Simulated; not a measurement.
**CaSi2N3: from a guess to a relaxed structure**

The task: take a trial cell of CaSi2N3 to zero force and stress.

Computed with an electronic-structure code (DFT PBE, scalar-relativistic, plane waves, PAW, unless a step's input says otherwise).

1 further run of the same task is left out (it didn't finish).

## 1. The system as given

It takes space group R-3m (No. 166, trigonal). The conventional cell has a = 5.186 Å, b = 5.186 Å, c = 12.344 Å, α = 90.00°, β = 90.00°, γ = 120.00°. Ca (site symmetry -3m) is surrounded by 6 N at 2.54 Å and 6 Si at 3.03 Å. Si (site symmetry 3m) has 9 N at 2.92 to 3.05 Å and 3 Ca at 3.03 Å and 4 Si at 3.13 to 3.20 Å in its first shell of neighbours. N (site symmetry 2/m) has 2 Ca at 2.54 Å and 4 N at 2.59 Å in its first shell of neighbours.

Structure file:

```cif
data_structure
_symmetry_space_group_name_H-M 'R-3m:H'
_symmetry_Int_Tables_number 166
_cell_length_a 5.1860
_cell_length_b 5.1860
_cell_length_c 12.3439
_cell_angle_alpha 90.000
_cell_angle_beta 90.000
_cell_angle_gamma 120.000
_cell_volume 287.51
loop_
_atom_site_label
_atom_site_type_symbol
_atom_site_symmetry_multiplicity
_atom_site_Wyckoff_symbol
_atom_site_fract_x
_atom_site_fract_y
_atom_site_fract_z
_atom_site_occupancy
Ca1 Ca 3 a 0.00000 0.00000 0.00000 1
Si1 Si 6 c 0.33333 0.66667 0.29646 1
N1 N 9 d 0.83333 0.16667 0.16667 1
```

The cell is invented: species swapped into a database cell of Zr2VNi3 (R-3m, No. 166), with Si on the Zr sites, Ca on the V sites and N on the Ni sites. The dimensions are guesses.

## 2. The guess as it stands, on a coarse mesh

input.yaml

```yaml
crystal:
  lattice:
    - [2.59300513, 1.49707221, 4.11462633]
    - [-2.59300513, 1.49707221, 4.11462633]
    - [0.0, -2.99414442, 4.11462633]
  atoms:
    - { symbol: Ca, position: [0.0, 0.0, 0.0] }
    - { symbol: Si, position: [0.62979603, 0.62979603, 0.62979603] }
    - { symbol: Si, position: [0.37020397, 0.37020397, 0.37020397] }
    - { symbol: "N", position: [0.0, 0.5, 0.0] }
    - { symbol: "N", position: [0.5, 0.0, 0.0] }
    - { symbol: "N", position: [0.0, 0.0, 0.5] }
basis:
  ecutwfc: 420
kpoints:
  mp_grid: { grid: [6, 6, 6] }
hamiltonian:
  xc: pbe
scf:
  occupations: { method: gaussian, width: 0.1 }
  lower_state_search: "off"
output:
  forces: true
  stress: true
  eigenvalues: true
```

Command:

```console
$ dft run input.yaml --threads 1 --pin off --max-ram 2560MiB --backend cpu --events-out ev --progress --plain --runs-dir out
```

Standard output, shortened:

```text
[...]
SCF converged after 7 iterations
Free energy (F): -4229.387693 eV
[...]
E sigma→0 (E₀):  -4229.379429 eV
Entropy (-TS):   -0.016529 eV (-2.755 meV/atom)
Fermi energy:    5.927898 eV
[...]
--- Forces (eV/Å), atoms counted from 1 ---
  atom   1  Ca    -0.00000000     0.00000000     0.00000000
  atom   2  Si     0.00000000    -0.00000000     0.23825606
  atom   3  Si     0.00000000     0.00000000    -0.23825606
  atom   4  N     -0.00000000    -0.00000000     0.00000000
  atom   5  N      0.00000000     0.00000000    -0.00000000
  atom   6  N      0.00000000     0.00000000     0.00000000
[...]
--- Stress (GPa, compression-positive) ---
       -8.330390       0.000000      -0.000000
        0.000000      -8.330390      -0.000000
       -0.000000      -0.000000     -23.845057
  P = ⅓ Tr σ = -13.5019 GPa (-135.019 kbar)
--- Band table (eV; the first three rows and the last of 32) ---
  k-point 0: bands = ["-33.1202", "-14.3279", "-14.3279", "-14.0784", "-8.0593", "-5.8008", "-5.8008", "-1.6307", "1.3164", "2.5896", "3.0142", "3.0142", "3.4967", "4.4586", "4.4586", "4.7335", "4.7335", "5.5581", "6.9421", "7.3900", "7.3900", "9.5573", "9.5573"]
[...]
```

Run time: 4.1 s. Hardware: 1 thread of Arm Neoverse V1, shared host; peak memory 0.35 GiB.

Read-out: pressure -13.5 GPa, largest force 0.24 eV/Å, gap on this mesh none (metal). A cheap, loose relaxation comes first.

## 3. Spin check on a coarse mesh

input.yaml: that of step 2 with these lines changed.

```diff
@@ -9,5 +9,5 @@
     - { symbol: Si, position: [0.37020397, 0.37020397, 0.37020397] }
-    - { symbol: "N", position: [0.0, 0.5, 0.0] }
-    - { symbol: "N", position: [0.5, 0.0, 0.0] }
-    - { symbol: "N", position: [0.0, 0.0, 0.5] }
+    - { symbol: "N", position: [0.0, 0.5, 0.0], spin: 1.0 }
+    - { symbol: "N", position: [0.5, 0.0, 0.0], spin: 1.0 }
+    - { symbol: "N", position: [0.0, 0.0, 0.5], spin: 1.0 }
 basis:
@@ -25 +25,4 @@
   eigenvalues: true
+  populations: true
+magnetization:
+  spin_polarized: true
```

Command:

```console
$ dft run input.yaml --threads 1 --pin off --max-ram 2560MiB --backend cpu --events-out ev --progress --plain --runs-dir out
```

Standard output, shortened:

```text
[...]
SCF converged after 25 iterations
Magnetization: -0.0002 μB (16.4999 up, 16.5001 down)
Absolute magnetization: 0.0003 μB (∫|ρ↑−ρ↓|, with the PAW one-centre terms)
Spin contamination: 0.0000 ħ² per cell (⟨S²⟩ above its minimum at these occupations)
[...]
       -0.000000      -0.000000     -23.844672
  P = ⅓ Tr σ = -13.5020 GPa (-135.020 kbar)
--- Band table (eV; the first three rows and the last of 64) ---
[... band rows left out ...]
[...]
--- Löwdin populations: 6 sites ---
  site symbol       q [e]    m [muB]
     0     Ca      8.3422     0.0000
     1     Si      3.7887     0.0000
     2     Si      3.7887     0.0000
     3      N      5.5593    -0.0001
     4      N      5.5593    -0.0001
     5      N      5.5593    -0.0001
  spilling = 0.012204 (of n_electrons = 33.000000)
```

Wall time 30 s (1 thread of Arm Neoverse V1, shared host); peak memory 0.4 GiB.

Per atom:

```tsv
atom	Löwdin electrons
Ca1	8.34
Si2	3.79
Si3	3.79
N4	5.56
N5	5.56
N6	5.56
```

The Löwdin counts miss 0.40 of the 33 electrons, which the atomic orbitals do not span, so they are no charges.

The same cell is solved with trial moments on N. The largest site moment that stays is 0.00 μB and the cell's total 0.00 μB. The workflow keeps spin only above 0.25 μB on a site, so the next run goes without spin.

[end of part 1 of 3]
